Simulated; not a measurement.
# C (Diamond): a point defect seen from the nuclei (Ti on a C site), part 3 of 3

Aim: the field gradients at and around a point defect: Ti on a C site in C (Diamond), cell charge 0. The cell is a supercell built from a COD entry. Planned: a single point, then a relaxation, then a check of n_extra_bands.

DFT, PBE, plane-wave PAW, default files, scalar-relativistic, as far as a step names no other. The steps go on from the part before.

**4. Settings changed: scf.n_extra_bands = 4**

Input file input.yaml:

```yaml
crystal:
  lattice:
    - [0.0, 5.35011, 5.35011]
    - [5.35011, 0.0, 5.35011]
    - [5.35011, 5.35011, 0.0]
  atoms:
    - { symbol: Ti, position: [0.0, 0.0, 0.0] }
    - { symbol: C, position: [0.0, 0.0, 0.3333333333] }
    - { symbol: C, position: [0.0, 0.0, 0.6666666667] }
    - { symbol: C, position: [0.0, 0.3333333333, 0.0] }
    - { symbol: C, position: [0.0, 0.3333333333, 0.3333333333] }
    - { symbol: C, position: [0.0, 0.3333333333, 0.6666666667] }
    - { symbol: C, position: [0.0, 0.6666666667, 0.0] }
    - { symbol: C, position: [0.0, 0.6666666667, 0.3333333333] }
    - { symbol: C, position: [0.0, 0.6666666667, 0.6666666667] }
    - { symbol: C, position: [0.3333333333, 0.0, 0.0] }
    - { symbol: C, position: [0.3333333333, 0.0, 0.3333333333] }
    - { symbol: C, position: [0.3333333333, 0.0, 0.6666666667] }
    - { symbol: C, position: [0.3333333333, 0.3333333333, 0.0] }
    - { symbol: C, position: [0.3333333333, 0.3333333333, 0.3333333333] }
    - { symbol: C, position: [0.3333333333, 0.3333333333, 0.6666666667] }
    - { symbol: C, position: [0.3333333333, 0.6666666667, 0.0] }
    - { symbol: C, position: [0.3333333333, 0.6666666667, 0.3333333333] }
    - { symbol: C, position: [0.3333333333, 0.6666666667, 0.6666666667] }
    - { symbol: C, position: [0.6666666667, 0.0, 0.0] }
    - { symbol: C, position: [0.6666666667, 0.0, 0.3333333333] }
    - { symbol: C, position: [0.6666666667, 0.0, 0.6666666667] }
    - { symbol: C, position: [0.6666666667, 0.3333333333, 0.0] }
    - { symbol: C, position: [0.6666666667, 0.3333333333, 0.3333333333] }
    - { symbol: C, position: [0.6666666667, 0.3333333333, 0.6666666667] }
    - { symbol: C, position: [0.6666666667, 0.6666666667, 0.0] }
    - { symbol: C, position: [0.6666666667, 0.6666666667, 0.3333333333] }
    - { symbol: C, position: [0.6666666667, 0.6666666667, 0.6666666667] }
    - { symbol: C, position: [0.0833333333, 0.0833333333, 0.0833333333] }
    - { symbol: C, position: [0.0833333333, 0.0833333333, 0.4166666667] }
    - { symbol: C, position: [0.0833333333, 0.0833333333, 0.75] }
    - { symbol: C, position: [0.0833333333, 0.4166666667, 0.0833333333] }
    - { symbol: C, position: [0.0833333333, 0.4166666667, 0.4166666667] }
    - { symbol: C, position: [0.0833333333, 0.4166666667, 0.75] }
    - { symbol: C, position: [0.0833333333, 0.75, 0.0833333333] }
    - { symbol: C, position: [0.0833333333, 0.75, 0.4166666667] }
    - { symbol: C, position: [0.0833333333, 0.75, 0.75] }
    - { symbol: C, position: [0.4166666667, 0.0833333333, 0.0833333333] }
    - { symbol: C, position: [0.4166666667, 0.0833333333, 0.4166666667] }
    - { symbol: C, position: [0.4166666667, 0.0833333333, 0.75] }
    - { symbol: C, position: [0.4166666667, 0.4166666667, 0.0833333333] }
    - { symbol: C, position: [0.4166666667, 0.4166666667, 0.4166666667] }
    - { symbol: C, position: [0.4166666667, 0.4166666667, 0.75] }
    - { symbol: C, position: [0.4166666667, 0.75, 0.0833333333] }
    - { symbol: C, position: [0.4166666667, 0.75, 0.4166666667] }
    - { symbol: C, position: [0.4166666667, 0.75, 0.75] }
    - { symbol: C, position: [0.75, 0.0833333333, 0.0833333333] }
    - { symbol: C, position: [0.75, 0.0833333333, 0.4166666667] }
    - { symbol: C, position: [0.75, 0.0833333333, 0.75] }
    - { symbol: C, position: [0.75, 0.4166666667, 0.0833333333] }
    - { symbol: C, position: [0.75, 0.4166666667, 0.4166666667] }
    - { symbol: C, position: [0.75, 0.4166666667, 0.75] }
    - { symbol: C, position: [0.75, 0.75, 0.0833333333] }
    - { symbol: C, position: [0.75, 0.75, 0.4166666667] }
    - { symbol: C, position: [0.75, 0.75, 0.75] }
kpoints:
  mp_grid: { grid: [3, 3, 3] }
scf:
  occupations: { method: fermi_dirac, width: 0.01 }
  n_extra_bands: 4
hamiltonian:
  xc: pbe
  pseudopotentials: { kind: paw }
output:
  forces: true
  stress: true
  populations: true
  efg: { quadrupole_moments_barn: { Ti: 0.247 }, contact_densities: true }
```

Started as:

```sh
$ dft run input.yaml --threads 1 --pin off --max-ram 3072MiB --backend cpu --events-out ev --progress --plain --runs-dir out
```

Output:

```text
Warning: RAYON_NUM_THREADS=1 ignored (pool sized by the plan → 1); use --threads N
scf.n_extra_bands = 4 over 112 filled bands (N_el = 224.0): the run solves 116 bands
Engine: dft, x86_64-unknown-linux-gnu
Pseudopotentials: kind: paw
Pseudopotential: Ti, paw, valence charge 12, recommended cutoff 420 eV (normal), Ti.paw
Pseudopotential: C, paw, valence charge 4, recommended cutoff 420 eV (normal), C.paw
Functional definition: PBE
  parameter kappa = 0.804
  parameter beta = 0.06672455060314922
  exchange = pbe_x(kappa = kappa, mu = beta*pi^2/3)
  correlation = pbe_c(beta = beta)
Crystal: 54 atoms, lattice volume = 306.280 Å³
Basis set: ecut = 420 eV, 5961 PW (Γ), exchange–correlation on 108×108×108 points (8 copies of the dense FFT grid, shifted against one another)
Bands: 116, of which v1, the nominal top of the filled ones, is band 112 counted from 1 (111 counted from 0)
Symmetry: 24 space group operations
Space group: F-43m (ITA 216), of the structure as read, at distance tolerance 6.7e-5 Å
k-points: 4 of 27 (time reversal used)
Non-local potential: Ti, projectors of the file, l = 0: 3, l = 1: 2, l = 2: 3, l = 3: 1
Non-local potential: C, projectors of the file, l = 0: 2, l = 1: 2, l = 2: 1
PAW form: soft (Blöchl's): semilocal exchange-correlation on the pseudo side does not see the compensation charge
PAW one-centre angular grid: Ti, 590 points (default); XC on 64 Gauss nodes
PAW one-centre angular grid: C, 110 points (default); XC on 64 Gauss nodes
Initial density: superposition of atomic densities (neutral atoms: chi_scale 0, normalization atom), corrected by the library's trained network
Initial wavefunctions: pseudopotential atomic-orbital guess
Functional: x = pbe(κ = 0.804, μ = 0.2195149727645171), c = pbe(β = 0.06672455060314922)
SCF iter   1: F=—  HF=-15772.361999 eV  |F-HF|=—  |Δ(HF+E_count)|=         —  Δρ=1.20e-2  dr2=2.26e-1  ethr=1.77e-3  ⟨swp⟩=6.2  Hψ=2354  notcnv=0
preconditioner: auto → Resta (q_TF=auto, 2.590 Å⁻¹)  ε∞=6.6  [insulator: Δε(μ)=2.149 eV  Ē_g=13.349 eV  σ=0.010 eV  W_gap=1.00  n_scr=88 (ndim 8)  ℏωp=31.6 eV  f_vac=0.000  D(μ)=0.00/eV (n_scr^D=0)  ε∞_Penn≈6.6]
SCF iter   2: F=—  HF=-15772.347574 eV  |F-HF|=—  |Δ(HF+E_count)|=   1.44e-2  Δρ=6.21e-3  dr2=5.64e-2  ethr=1.01e-4  ⟨swp⟩=3.0  Hψ=1072  notcnv=0
SCF iter   3: F=—  HF=-15772.353316 eV  |F-HF|=—  |Δ(HF+E_count)|=   5.74e-3  Δρ=1.70e-3  dr2=6.56e-3  ethr=2.52e-5  ⟨swp⟩=3.0  Hψ=935  notcnv=0
SCF iter   4: F=—  HF=-15772.353212 eV  |F-HF|=—  |Δ(HF+E_count)|=   1.04e-4  Δρ=4.18e-4  dr2=4.41e-4  ethr=2.93e-6  ⟨swp⟩=3.0  Hψ=952  notcnv=0
SCF iter   5: F=—  HF=-15772.353345 eV  |F-HF|=—  |Δ(HF+E_count)|=   1.33e-4  Δρ=1.34e-4  dr2=4.01e-5  ethr=1.97e-7  ⟨swp⟩=2.0  Hψ=922  notcnv=0
SCF iter   6: F=—  HF=-15772.353156 eV  |F-HF|=—  |Δ(HF+E_count)|=   1.89e-4  Δρ=3.53e-5  dr2=2.85e-6  ethr=1.79e-8  ⟨swp⟩=2.0  Hψ=908  notcnv=0
SCF iter   7: F=—  HF=-15772.353156 eV  |F-HF|=—  |Δ(HF+E_count)|=   2.27e-7  Δρ=8.60e-6  dr2=1.63e-7  ethr=1.27e-9  ⟨swp⟩=2.0  Hψ=912  notcnv=0
SCF iter   8: F=-15772.353156 eV  HF=-15772.353156 eV  |F-HF|=7.28e-9  |Δ(HF+E_count)|=   5.12e-8  Δρ=2.57e-6  dr2=1.98e-8  ethr=4.46e-11  ⟨swp⟩=4.0  Hψ=1502  notcnv=0
SCF 1 converged in 8 iterations: F = -15772.353156 eV  dr2 = 1.98e-8
SCF converged after 8 iterations
Free energy (F): -15772.353156 eV
Harris-Foulkes:  -15772.353156 eV  (|F-HF|=7.28e-9)
Internal energy: -15772.353156 eV  (E = F + TS)
E sigma→0 (E₀):  -15772.353156 eV
Fermi energy:    15.088862 eV
--- Per-component energies (eV) ---
[... 14 lines left out ...]
--- Forces (eV/Å), atoms counted from 1 ---
  atom   1  Ti     0.00000000    -0.00000000    -0.00000000
  atom   2  C      0.10548363     0.10548363     0.08701644
  atom   3  C     -0.10548363    -0.10548363     0.08701644
  atom   4  C      0.10548363     0.08701644     0.10548363
  atom   5  C      0.01543687    -0.01543687    -0.01543687
  atom   6  C     -0.08701644    -0.10548363     0.10548363
[... 48 lines left out ...]
  max |Σ_I F_I| component: 4.28e-15 eV/Å
--- Stress (GPa, compression-positive) ---
       26.756823      -0.000000      -0.000000
       -0.000000      26.756823       0.000000
       -0.000000       0.000000      26.756823
  P = ⅓ Tr σ = 26.7568 GPa (267.568 kbar)
--- PAW observables at the nuclei: V_zz in 10²¹ V/m², potentials from the cell's mean, atoms counted from 1 ---
  atom   1  Ti V_zz =    +0.000000   η = 0.0000   by run symmetry: forbidden   C_q = +0.0000 MHz
            electrostatic potential = -2538.005306 V   contact ρ = 56820.323531 e/Å³
  atom   2  C  V_zz =    +0.523584   η = 0.0832   by run symmetry: allowed
            electrostatic potential = -419.506002 V   contact ρ = 866.382573 e/Å³
  atom   3  C  V_zz =    +0.523584   η = 0.0832   by run symmetry: allowed
            electrostatic potential = -419.506002 V   contact ρ = 866.382573 e/Å³
  atom   4  C  V_zz =    +0.523584   η = 0.0832   by run symmetry: allowed
            electrostatic potential = -419.506002 V   contact ρ = 866.382573 e/Å³
  atom   5  C  V_zz =    +0.013512   η = 0.0000   by run symmetry: allowed
            electrostatic potential = -419.719682 V   contact ρ = 866.328043 e/Å³
  atom   6  C  V_zz =    +0.523584   η = 0.0832   by run symmetry: allowed
            electrostatic potential = -419.506002 V   contact ρ = 866.382573 e/Å³
  atom   7  C  V_zz =    +0.523584   η = 0.0832   by run symmetry: allowed
            electrostatic potential = -419.506002 V   contact ρ = 866.382573 e/Å³
  atom   8  C  V_zz =    +0.523584   η = 0.0832   by run symmetry: allowed
            electrostatic potential = -419.506002 V   contact ρ = 866.382573 e/Å³
  atom   9  C  V_zz =    -0.004499   η = 0.0000   by run symmetry: allowed
            electrostatic potential = -419.658307 V   contact ρ = 866.308604 e/Å³
  atom  10  C  V_zz =    +0.523584   η = 0.0832   by run symmetry: allowed
            electrostatic potential = -419.506002 V   contact ρ = 866.382573 e/Å³
  atom  11  C  V_zz =    +0.013512   η = 0.0000   by run symmetry: allowed
            electrostatic potential = -419.719682 V   contact ρ = 866.328043 e/Å³
  atom  12  C  V_zz =    +0.523584   η = 0.0832   by run symmetry: allowed
            electrostatic potential = -419.506002 V   contact ρ = 866.382573 e/Å³
  atom  13  C  V_zz =    +0.013512   η = 0.0000   by run symmetry: allowed
            electrostatic potential = -419.719682 V   contact ρ = 866.328043 e/Å³
  atom  14  C  V_zz =    +0.013512   η = 0.0000   by run symmetry: allowed
            electrostatic potential = -419.719682 V   contact ρ = 866.328043 e/Å³
  atom  15  C  V_zz =    -0.021091   η = 0.6414   by run symmetry: allowed
            electrostatic potential = -419.665061 V   contact ρ = 866.312081 e/Å³
  atom  16  C  V_zz =    +0.523584   η = 0.0832   by run symmetry: allowed
            electrostatic potential = -419.506002 V   contact ρ = 866.382573 e/Å³
  atom  17  C  V_zz =    -0.021091   η = 0.6414   by run symmetry: allowed
            electrostatic potential = -419.665061 V   contact ρ = 866.312081 e/Å³
  atom  18  C  V_zz =    -0.021091   η = 0.6414   by run symmetry: allowed
            electrostatic potential = -419.665061 V   contact ρ = 866.312081 e/Å³
  atom  19  C  V_zz =    +0.523584   η = 0.0832   by run symmetry: allowed
            electrostatic potential = -419.506002 V   contact ρ = 866.382573 e/Å³
  atom  20  C  V_zz =    +0.523584   η = 0.0832   by run symmetry: allowed
            electrostatic potential = -419.506002 V   contact ρ = 866.382573 e/Å³
  atom  21  C  V_zz =    -0.004499   η = 0.0000   by run symmetry: allowed
            electrostatic potential = -419.658307 V   contact ρ = 866.308604 e/Å³
  atom  22  C  V_zz =    +0.523584   η = 0.0832   by run symmetry: allowed
            electrostatic potential = -419.506002 V   contact ρ = 866.382573 e/Å³
  atom  23  C  V_zz =    -0.021091   η = 0.6414   by run symmetry: allowed
            electrostatic potential = -419.665061 V   contact ρ = 866.312081 e/Å³
  atom  24  C  V_zz =    -0.021091   η = 0.6414   by run symmetry: allowed
            electrostatic potential = -419.665061 V   contact ρ = 866.312081 e/Å³
  atom  25  C  V_zz =    -0.004499   η = 0.0000   by run symmetry: allowed
            electrostatic potential = -419.658307 V   contact ρ = 866.308604 e/Å³
  atom  26  C  V_zz =    -0.021091   η = 0.6414   by run symmetry: allowed
            electrostatic potential = -419.665061 V   contact ρ = 866.312081 e/Å³
  atom  27  C  V_zz =    -0.004499   η = 0.0000   by run symmetry: allowed
            electrostatic potential = -419.658307 V   contact ρ = 866.308604 e/Å³
  atom  28  C  V_zz =    -4.495927   η = 0.0000   by run symmetry: allowed
            electrostatic potential = -421.861540 V   contact ρ = 868.326617 e/Å³
  atom  29  C  V_zz =    +0.149679   η = 0.7070   by run symmetry: allowed
            electrostatic potential = -419.724317 V   contact ρ = 866.405410 e/Å³
  atom  30  C  V_zz =    -4.495927   η = 0.0000   by run symmetry: allowed
            electrostatic potential = -421.861540 V   contact ρ = 868.326617 e/Å³
  atom  31  C  V_zz =    +0.149679   η = 0.7070   by run symmetry: allowed
            electrostatic potential = -419.724317 V   contact ρ = 866.405410 e/Å³
  atom  32  C  V_zz =    +0.149679   η = 0.7070   by run symmetry: allowed
            electrostatic potential = -419.724317 V   contact ρ = 866.405410 e/Å³
  atom  33  C  V_zz =    +0.102787   η = 0.6948   by run symmetry: allowed
            electrostatic potential = -419.673952 V   contact ρ = 866.390059 e/Å³
  atom  34  C  V_zz =    -4.495927   η = 0.0000   by run symmetry: allowed
            electrostatic potential = -421.861540 V   contact ρ = 868.326617 e/Å³
  atom  35  C  V_zz =    +0.102787   η = 0.6948   by run symmetry: allowed
            electrostatic potential = -419.673952 V   contact ρ = 866.390059 e/Å³
  atom  36  C  V_zz =    +0.102787   η = 0.6948   by run symmetry: allowed
            electrostatic potential = -419.673952 V   contact ρ = 866.390059 e/Å³
  atom  37  C  V_zz =    +0.149679   η = 0.7070   by run symmetry: allowed
            electrostatic potential = -419.724317 V   contact ρ = 866.405410 e/Å³
  atom  38  C  V_zz =    +0.149679   η = 0.7070   by run symmetry: allowed
            electrostatic potential = -419.724317 V   contact ρ = 866.405410 e/Å³
  atom  39  C  V_zz =    +0.102787   η = 0.6948   by run symmetry: allowed
            electrostatic potential = -419.673952 V   contact ρ = 866.390059 e/Å³
  atom  40  C  V_zz =    +0.149679   η = 0.7070   by run symmetry: allowed
            electrostatic potential = -419.724317 V   contact ρ = 866.405410 e/Å³
  atom  41  C  V_zz =    -0.045561   η = 0.0000   by run symmetry: allowed
            electrostatic potential = -419.682503 V   contact ρ = 866.309738 e/Å³
  atom  42  C  V_zz =    -0.045561   η = 0.0000   by run symmetry: allowed
            electrostatic potential = -419.682503 V   contact ρ = 866.309738 e/Å³
  atom  43  C  V_zz =    +0.102787   η = 0.6948   by run symmetry: allowed
            electrostatic potential = -419.673952 V   contact ρ = 866.390059 e/Å³
  atom  44  C  V_zz =    -0.045561   η = 0.0000   by run symmetry: allowed
            electrostatic potential = -419.682503 V   contact ρ = 866.309738 e/Å³
  atom  45  C  V_zz =    +0.102787   η = 0.6948   by run symmetry: allowed
            electrostatic potential = -419.673952 V   contact ρ = 866.390059 e/Å³
  atom  46  C  V_zz =    -4.495927   η = 0.0000   by run symmetry: allowed
            electrostatic potential = -421.861540 V   contact ρ = 868.326617 e/Å³
  atom  47  C  V_zz =    +0.102787   η = 0.6948   by run symmetry: allowed
            electrostatic potential = -419.673952 V   contact ρ = 866.390059 e/Å³
  atom  48  C  V_zz =    +0.102787   η = 0.6948   by run symmetry: allowed
            electrostatic potential = -419.673952 V   contact ρ = 866.390059 e/Å³
  atom  49  C  V_zz =    +0.102787   η = 0.6948   by run symmetry: allowed
            electrostatic potential = -419.673952 V   contact ρ = 866.390059 e/Å³
  atom  50  C  V_zz =    -0.045561   η = 0.0000   by run symmetry: allowed
            electrostatic potential = -419.682503 V   contact ρ = 866.309738 e/Å³
  atom  51  C  V_zz =    +0.102787   η = 0.6948   by run symmetry: allowed
            electrostatic potential = -419.673952 V   contact ρ = 866.390059 e/Å³
  atom  52  C  V_zz =    +0.102787   η = 0.6948   by run symmetry: allowed
            electrostatic potential = -419.673952 V   contact ρ = 866.390059 e/Å³
  atom  53  C  V_zz =    +0.102787   η = 0.6948   by run symmetry: allowed
            electrostatic potential = -419.673952 V   contact ρ = 866.390059 e/Å³
  atom  54  C  V_zz =    +0.000000   η = 0.0000   by run symmetry: forbidden
            electrostatic potential = -419.673575 V   contact ρ = 866.339292 e/Å³
--- Band table (eV) ---
[... 4 lines left out ...]
--- Löwdin populations: 54 sites ---
  site symbol       q [e]
[... 54 lines left out ...]
  spilling = 0.003445 (of n_electrons = 224.000000)
```

It took 20 s on 1 thread of Intel Xeon Platinum 8488C (Sapphire Rapids), shared host; peak memory 0.69 GiB.

At the end: gap on the mesh 2.18 eV, largest force 20.160 eV/Å, pressure 26.8 GPa.

Beside the values of step 2 (V_zz in 10²¹ V/m²):

```tsv
site	atoms	V_zz, PBE	V_zz, n_extra_bands 4	η, PBE	η, n_extra_bands 4
Ti	1	0.00	0.00	–	–
C28	28, 30, 34, …	-4.50	-4.50	0.00	0.00
C2	2, 3, 4, …	0.52	0.52	0.08	0.08
C33	33, 35, 36, …	0.10	0.10	0.69	0.69
C15	15, 17, 18, …	-0.021	-0.021	0.64	0.64
C29	29, 31, 32, …	0.15	0.15	0.71	0.71
C5	5, 11, 13, …	0.014	0.014	0.00	0.00
C9	9, 21, 25, …	-0.004	-0.004	0.00	0.00
C41	41, 42, 44, …	-0.046	-0.046	0.00	0.00
C54	54	0.00	0.00	–	–
```

The sizes of the gradients above 0.15 moved by less than 0.1 % at any site. The free energy stayed within 0.1 meV/atom.

**5. Outcome**

What follows sums up all 3 parts.

| quantity | value |
| --- | --- |
| state (step 3) | gap on the mesh 2.32 eV, largest force 0.002 eV/Å, pressure 19.6 GPa |
| V_zz by site, step 3 (10²¹ V/m²) | Ti 0.00, C28 -5.00, C2 -0.53, C33 0.22, C15 -0.029, C29 0.39, C9 0.011, C5 -0.053, … |
| step 3 (ions relaxed) against step 2 | 45 % in the median, over a factor of two at the site that moves most (small gradients counted from 0.15; C29, 0.15 to 0.39), with a change of sign at C2 |
| step 4 (scf.n_extra_bands = 4) against step 2, before relaxation | less than 0.1 % at any site |

What this shows: Site C28 (3 C at 1.49 Å, 1 Ti at 1.82 Å) carries the largest gradient. The runs allow no spin. The relaxation kept the symmetry F-43m, so a distorted place of lower energy may have been missed. Moves of at most 0.28 Å on relaxation changed gradients by over a factor of two in size at the worst site (45 % in the median) (gradients over 0.15 counted), so at some sites the starting positions were a poor guide. The defect repeats with the cell of 54 atoms, so it feels its images: sites between two images don't show the values beside a lone defect, and zeros or small values of η there can come from the images' arrangement. The relaxation keeps the site symmetry -43m of the start, so the impurity can't leave its site; a start off the site could end lower. The cell keeps the host's lattice, where the PBE pressure is 20 GPa.

These are semilocal Kohn-Sham gaps, which aren't the measured quantity. Such gaps usually fall short of the measured ones.
